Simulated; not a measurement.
# Si on Mo (100), part 2 of 4

Aim: for Mo, prepare the clean (100) slab, then find where and how strongly Si adsorbs.

DFT PBE+D3(BJ), scalar-relativistic, plane waves, PAW. The steps go on from the part before.

## (4) Start: Si, top (Mo)

The input, input.yaml:

```yaml
crystal:
  lattice:
    - [3.1301988776, 0.0, 0.0]
    - [0.0, 3.1301988776, 0.0]
    - [0.0, 0.0, 25.2603977552]
  atoms:
    - { symbol: Mo, position: [0.5, 0.5, 0.3364950973] }
    - { symbol: Mo, position: [0.0, 0.0, 0.3984537194] }
    - { symbol: Mo, position: [0.5, 0.5, 0.4593858739] }
    - { symbol: Mo, position: [0.0, 0.0, 0.5238502764] }
    - { symbol: Mo, position: [0.5, 0.5, 0.5793854973] }
    - { symbol: Si, position: [0.5, 0.5, 0.6846886689] }
basis:
  ecutwfc: 420
kpoints:
  mp_grid: { grid: [9, 9, 1] }
hamiltonian:
  xc: pbe
  dispersion: d3bj
scf:
  occupations: { method: gaussian, width: 0.1 }
output:
  forces: true
  eigenvalues: true
  write_density: true
  write_potential: true
  elf: true
  volumetric_format: npy
relax:
  adjacent_minimum: "off"
  f_tol: 0.03
  max_steps: 70
  constraints: [{ sites: [0, 1] }]
efield:
  axis: 3
  dipole_correction: true
```

Started as:

```sh
> dft run input.yaml --threads 1 --pin off --max-ram 2560MiB --backend cpu --events-out ev --progress --plain --runs-dir out
```

What it wrote:

```text
Warning: RAYON_NUM_THREADS=1 ignored (pool sized by the plan → 1); use --threads N
Engine: dft, aarch64-unknown-linux-gnu
Pseudopotentials: kind: paw
Pseudopotential: Mo, paw, valence charge 14, recommended cutoff 420 eV (normal), Mo.paw
Pseudopotential: Si, paw, valence charge 4, recommended cutoff 420 eV (normal), Si.paw
Functional definition: PBE
  parameter kappa = 0.804
  parameter beta = 0.06672455060314922
  exchange = pbe_x(kappa = kappa, mu = beta*pi^2/3)
  correlation = pbe_c(beta = beta)
Crystal: 6 atoms, lattice volume = 247.505 Å³
Basis set: ecut = 420 eV, 4877 PW (Γ), exchange–correlation on 48×48×360 points (8 copies of the dense FFT grid, shifted against one another)
Bands: 45, of which v1, the nominal top of the filled ones, is band 37 counted from 1 (36 counted from 0)
Symmetry: 8 space group operations
Space group: P4mm (ITA 99), of the structure as read, at distance tolerance 6.3e-5 Å
k-points: 15 of 81
Non-local potential: Mo, projectors of the file, l = 0: 3, l = 1: 2, l = 2: 2, l = 3: 1
Non-local potential: Si, projectors of the file, l = 0: 2, l = 1: 2, l = 2: 2
PAW form: soft (Blöchl's): semilocal exchange-correlation on the pseudo side does not see the compensation charge
PAW one-centre angular grid: Mo, 590 points (default); XC on 64 Gauss nodes
PAW one-centre angular grid: Si, 110 points (default); XC on 64 Gauss nodes
Initial density: superposition of atomic densities (neutral atoms: chi_scale 0, normalization atom), corrected by the library's trained network
Initial wavefunctions: pseudopotential atomic-orbital guess
Functional: x = pbe(κ = 0.804, μ = 0.2195149727645171), c = pbe(β = 0.06672455060314922)
SCF iter   1: F=—  HF=-25414.191538 eV  |F-HF|=—  |Δ(HF+E_count)|=         —  Δρ=8.17e-3  dr2=1.96e0  ethr=1.77e-3  p=-0.044 e·Å  D=-3.18e-2 V/Å  ΔV_dip=0.80 eV  dr2_dipole=7.27e-1  V_vac-E_F(+/−)=4.86/4.06 eV  ⟨swp⟩=8.5  Hψ=3257  notcnv=0
efield: sawtooth ramp at fractional position 0.9606 (placed from the atoms, in the widest stretch of the axis that holds none; the zero of the levels goes with the place), width 0.1000; the density the first Hamiltonian is built on has a dipole p = -0.044 e·Å; the dipole correction subtracts the counter field D = -3.18e-2 V/Å, which shifts the + side's vacuum level by +0.80 eV against the − side's; the planar-averaged density in the ramp window peaks in size at 1.4e-5 e/Å³
preconditioner: auto → LDOS  [metal: Δε(μ)=0.012 eV  Ē_g=3.893 eV  σ=0.100 eV  W_gap=0.07  n_scr=44 (ndim 8)  ℏωp=13.8 eV  f_vac=0.508  D(μ)=7.88/eV (n_scr^D=62)  β→1.0]
SCF iter   2: F=—  HF=-25414.133394 eV  |F-HF|=—  |Δ(HF+E_count)|=   5.81e-2  Δρ=3.46e-3  dr2=6.09e-2  ethr=1.77e-3  p=-0.051 e·Å  D=-3.73e-2 V/Å  ΔV_dip=0.94 eV  dr2_dipole=1.61e-3  V_vac-E_F(+/−)=4.91/3.96 eV  ⟨swp⟩=1.8  Hψ=811  notcnv=0  defer=11
SCF iter   3: F=—  HF=-25414.128994 eV  |F-HF|=—  |Δ(HF+E_count)|=   4.40e-3  Δρ=1.48e-3  dr2=1.27e-2  ethr=8.23e-5  p=-0.055 e·Å  D=-4.02e-2 V/Å  ΔV_dip=1.02 eV  dr2_dipole=1.44e-3  V_vac-E_F(+/−)=4.97/3.96 eV  ⟨swp⟩=2.0  Hψ=909  notcnv=0  defer=22
SCF iter   4: F=—  HF=-25414.128305 eV  |F-HF|=—  |Δ(HF+E_count)|=   6.89e-4  Δρ=4.27e-4  dr2=2.72e-3  ethr=1.71e-5  p=-0.056 e·Å  D=-4.07e-2 V/Å  ΔV_dip=1.03 eV  dr2_dipole=3.75e-4  V_vac-E_F(+/−)=4.99/3.96 eV  ⟨swp⟩=2.5  Hψ=876  notcnv=0  defer=16
SCF iter   5: F=—  HF=-25414.128196 eV  |F-HF|=—  |Δ(HF+E_count)|=   1.08e-4  Δρ=1.02e-4  dr2=1.61e-4  ethr=3.67e-6  p=-0.056 e·Å  D=-4.10e-2 V/Å  ΔV_dip=1.03 eV  dr2_dipole=1.33e-8  V_vac-E_F(+/−)=4.99/3.96 eV  ⟨swp⟩=1.9  Hψ=822  notcnv=0  defer=15
SCF iter   6: F=—  HF=-25414.128205 eV  |F-HF|=—  |Δ(HF+E_count)|=   8.66e-6  Δρ=5.12e-5  dr2=2.85e-5  ethr=2.17e-7  p=-0.056 e·Å  D=-4.11e-2 V/Å  ΔV_dip=1.04 eV  dr2_dipole=9.71e-6  V_vac-E_F(+/−)=5.00/3.96 eV  ⟨swp⟩=2.1  Hψ=827  notcnv=0  defer=15
SCF iter   7: F=-25414.128203 eV  HF=-25414.128206 eV  |F-HF|=2.63e-6  |Δ(HF+E_count)|=   7.77e-7  Δρ=1.15e-5  dr2=2.28e-6  ethr=3.04e-8  p=-0.056 e·Å  D=-4.11e-2 V/Å  ΔV_dip=1.04 eV  dr2_dipole=1.25e-6  V_vac-E_F(+/−)=5.00/3.96 eV  ⟨swp⟩=21.9  Hψ=6625  notcnv=0
SCF 1 converged in 7 iterations: F = -25414.128203 eV  dr2 = 2.28e-6
relax step   1: F+E_penalty+E_count = -25414.12820323 eV  Δ(F+E_penalty+E_count) = +0.000e0 eV  max|allowed force component| = 1.686e0 eV/Å  Δτ_max = 0.0000 Å  (7 SCF iters, dr2 threshold 2.25e-5 eV, accepted)
[... 12 lines left out ...]
relax step   2: F+E_penalty+E_count = -25414.31299475 eV  Δ(F+E_penalty+E_count) = -1.848e-1 eV  max|allowed force component| = 5.820e-1 eV/Å  Δτ_max = 0.1760 Å  (6 SCF iters, dr2 threshold 1.00e-4 eV, accepted)
[... 10 lines left out ...]
relax step   3: F+E_penalty+E_count = -25414.32070204 eV  Δ(F+E_penalty+E_count) = -7.707e-3 eV  max|allowed force component| = 2.141e-1 eV/Å  Δτ_max = 0.0805 Å  (6 SCF iters, dr2 threshold 2.12e-5 eV, accepted)
[... 9 lines left out ...]
relax step   4: F+E_penalty+E_count = -25414.32513654 eV  Δ(F+E_penalty+E_count) = -4.435e-3 eV  max|allowed force component| = 4.253e-2 eV/Å  Δτ_max = 0.0449 Å  (6 SCF iters, dr2 threshold 5.46e-6 eV, accepted)
[... 9 lines left out ...]
relax step   5: F+E_penalty+E_count = -25414.32528322 eV  Δ(F+E_penalty+E_count) = -1.467e-4 eV  max|allowed force component| = 2.251e-3 eV/Å  Δτ_max = 0.0080 Å  (6 SCF iters, accepted)
WARN: The output density's exchange-correlation potential varies sharply where the density is thin. Do not read a vacuum level from v_tot or v_xc, or from such a field of the output density. On a cell that repeats whose density bears no net charge and no dipole along the vacuum's axis use v_es (v_loc + v_h of the components); under efield.dipole_correction with no amplitude use v_es + v_field, which holds any external_charges[].barrier, or the levels of the report's work_function block, which leave it out; under a non-zero efield.amplitude the vacuum is tilted and has no level; on a cell that repeats and bears such a dipole with no correction it is tilted too, and efield.dipole_correction with no amplitude gives each side of its ramp a level where efield: is served; in a cell that repeats whose density bears a net charge (total_charge, or a fill off its count) it is curved and has none; of a slab under crystal.periodic whose density bears no net charge use v_es, which has a level on each side, short of where the two are joined; of another it falls or rises all the way out and has none; of a slab beside external_charges read slab_vacuum_level instead, which it has where they leave it neutral. The grid or the basis barely resolves most such structure, and the values can differ between equally converged runs; as a rule a tighter scf.convergence.dr2_threshold does not remove it. Where the density itself ripples (under the LDA too) a higher basis.ecutwfc lessens it. The files hold the spikes' plane waves up to the density's cutoff. Files: v_tot_of_output_density and the like, and their columns of v_z.tsv (output.write_potential); v_xc_of_output_density and the like, and their columns of v_comp_z.tsv (output.write_potential_components). Measured: with its Gaussian average of σ = 0.25 Å subtracted twice, the exchange-correlation potential is over 0.1 eV at 1 of the grid points where the equally averaged density (valence and model cores) is under 1e-3 e/Å³, and 0.122 eV at the most among them, at an averaged density of 7.3e-9 e/Å³. See output.write_potential in the manual, Limitations
SCF converged after 6 iterations
Free energy (F): -25414.325283 eV
Harris-Foulkes:  -25414.325283 eV  (|F-HF|=4.11e-9)
Internal energy: -25414.289600 eV  (E = F + TS)
E sigma→0 (E₀):  -25414.307441 eV
Entropy (-TS):   -0.035683 eV (-5.947 meV/atom)
Fermi energy:    4.431089 eV
Dipole field:    D = -0.043169 V/Å  (p = -0.059046 e·Å, saw-weighted, corrected)
Work function:   Φ+ = 5.0684 eV   Φ− = 3.9780 eV
Levels:          The Fermi level and band energies are counted from a zero that moves with the ramp; work functions are not
--- Per-component energies (eV) ---
  E_band       = -1416.817905
  E_kinetic    = 2236.314679
  E_local      = -96888.931847  (includes V_loc(G=0)·N_el)
  E_nonlocal   = 743.186508
  E_hartree    = 47200.984391
  E_xc         = -966.638937
  E_vxc        = -1183.553692  (∫ρ·V_xc dr)
  E_paw        = -16519.090696  (= ΣΔE_a)
  E_vpaw       = -722.660462  (= ΣTr[D̂ρ^β])
  E_aug_tail   = 0.000233  (compensation charges beyond the density's cutoff)
  E_efield     = 0.001274  (sawtooth field / dipole correction)
  E_vefield    = -3.137285  (∫n·V_field dr)
  E_ewald      = 38782.947109
  E_disp       = -3.062314  (pairwise vdW)
  E_smearing   = -0.035683  (= −TS)
  E_closure    = 0.000000  (closes the sum)
  Σ components = -25414.325283   (vs F -25414.325283, Δ=0.00e0)
--- Forces (eV/Å), atoms counted from 1 ---
  atom   1  Mo     0.00000000     0.00000000     1.08079439
  atom   2  Mo    -0.00000000     0.00000000    -1.07749669
  atom   3  Mo     0.00000000     0.00000000    -0.00175697
  atom   4  Mo     0.00000000     0.00000000     0.00050068
  atom   5  Mo     0.00000000     0.00000000    -0.00225130
  atom   6  Si    -0.00000000     0.00000000     0.00024547
  max |Σ_I F_I| component: 3.56e-5 eV/Å
--- Band table (eV; the first three rows and the last of 15) ---
  k-point 0: bands = ["-56.7514", "-56.5134", "-56.3355", "-56.2885", "-55.9945", "-31.0079", "-30.9191", "-30.9191", "-30.7915", "-30.5655", "-30.5655", "-30.5453", "-30.3437", "-30.3437", "-30.2376", "-30.0640", "-30.0640", "-29.9310", "-29.7979", "-29.7979", "-3.9436", "-2.0293", "-0.6539", "-0.4436", "-0.4010", "0.4642", "0.8297", "1.1097", "2.1342", "2.8026", "3.1868", "3.1868", "3.4617", "3.6405", "3.6405", "4.1859", "4.3579", "4.3862", "4.3862", "4.3901", "5.6749", "5.7604", "5.8198", "5.8198", "6.5919"]
[... 3 lines left out ...]
--- Relaxed structure (5 steps of the walk, 5 accepted, 0 SCFs on fresh bases) ---
  F+E_penalty+E_count = -25414.32528322 eV   max|allowed force component| = 2.251e-3 eV/Å
  atoms:
    - { symbol: Mo, position: [0.5, 0.5, 0.3364950973] }
    - { symbol: Mo, position: [0.0, 0.0, 0.39845371939999996] }
    - { symbol: Mo, position: [0.5, 0.5, 0.45952706998878895] }
    - { symbol: Mo, position: [1.1536387261421552e-35, 0.0, 0.5233817788772763] }
    - { symbol: Mo, position: [0.5, 0.5, 0.5818053467379135] }
    - { symbol: Si, position: [0.5, 0.5, 0.6772908564460698] }
```

It took 99 s on 1 thread of Arm Neoverse V2, shared host; peak memory 0.47 GiB.

Relaxation path:

```
step  energy from step 1 (eV/cell)  largest force component (eV/Å)
   1                        0.0000                          1.6862
   2                       -0.1848                          0.5820
   3                       -0.1925                          0.2141
   4                       -0.1969                          0.0425
   5                       -0.1971                          0.0023
```

Step 1 is the start.

This gives work function 5.07 eV (top face), 3.98 eV (bottom face); dipole along +c -0.059 e·Å per cell.

Plane-averaged electrostatic potential energy of an electron across the slab, counted from the Fermi level:

z (Å), V (eV) and a bar:
```
     2.53       3.98 ############################
     2.81       3.98 ############################
     3.37       3.98 ############################
     3.65       3.98 ############################
     4.21       3.97 ############################
     4.49       3.97 ############################
     5.05       3.96 ############################
     5.33       3.94 ############################
     5.89       3.85 ############################
     6.17       3.75 ############################
     6.74       3.20 ###########################
     7.02       2.55 ###########################
     7.58      -1.14 #####################
     7.86      -6.22 ##############
     8.42     -15.81 #
     8.70     -15.23 ##
     9.26      -8.88 ###########
     9.54     -10.97 ########
    10.10     -16.61 
    10.38     -14.37 ###
    10.95     -10.14 #########
    11.23     -13.55 ####
    11.79     -15.73 #
    12.07     -11.90 #######
    12.63      -9.90 #########
    12.91     -14.10 ###
    13.47     -15.12 ##
    13.75     -11.68 #######
    14.31     -13.47 ####
    14.59     -16.02 #
    15.16      -9.92 #########
    15.44      -3.48 ##################
    16.00       2.05 ##########################
    16.28       0.73 ########################
    16.84      -8.04 ############
    17.12      -9.90 #########
    17.68      -3.51 ##################
    17.96       0.69 ########################
    18.52       3.99 #############################
    18.80       4.55 #############################
    19.37       4.95 ##############################
    19.65       5.01 ##############################
    20.21       5.06 ##############################
    20.49       5.06 ##############################
    21.05       5.07 ##############################
    21.33       5.07 ##############################
    21.89       5.07 ##############################
    22.17       5.07 ##############################
    22.73       5.07 ##############################
    23.02       5.07 ##############################
```

Density in a lattice plane of the grid's cell (edges 3.13 and 25.26 Å, at 0.500 of the third edge), which holds Mo and Si.

Ten even steps from ' ' (0.00 e/Å³) to '@' (6.51 e/Å³):
```
            
            
            
            
            
            
            
    ==%%==  
    ..::..  
            
    **@@**  
            
    ++@@++  
      ..    
            
            
            
            
            
            
```
Columns run along the first of these edges and rows up along the second, over one cell in 6 and 20 even steps from the bottom left corner. Atoms in the plane (fractional): Mo at (0.50, 0.34), Mo at (0.50, 0.46), Mo at (0.50, 0.58), Si at (0.50, 0.68).

ELF in the same plane.

Values, 12 rows by 6 columns:
```
0.00 0.00 0.00 0.00 0.00 0.00
0.00 0.00 0.00 0.00 0.00 0.00
0.12 0.26 0.53 0.63 0.53 0.26
0.45 0.71 0.57 0.49 0.57 0.71
0.36 0.23 0.71 0.26 0.71 0.23
0.44 0.37 0.22 0.19 0.22 0.37
0.43 0.40 0.22 0.14 0.22 0.40
0.35 0.24 0.71 0.32 0.71 0.24
0.14 0.09 0.04 0.03 0.04 0.09
0.00 0.00 0.00 0.00 0.00 0.00
0.00 0.00 0.00 0.00 0.00 0.00
0.00 0.00 0.00 0.00 0.00 0.00
```
Columns run along the first of these edges and rows up along the second, over one cell in 6 and 12 even steps from the bottom left corner. Atoms in the plane (fractional): Mo at (0.50, 0.34), Mo at (0.50, 0.46), Mo at (0.50, 0.58), Si at (0.50, 0.68).

Both are smooth fields of the valence electrons: close to the nuclei they are not physical.

Maxima of ELF outside the ion cores: 0.92 beside Si, off the lines to its neighbours, 1.0 Å from Si; 0.83 on the Si–Mo line, 0.8 Å from Si; 0.50 between the atoms, 1.7 Å from Mo.

[end of part 2 of 4]
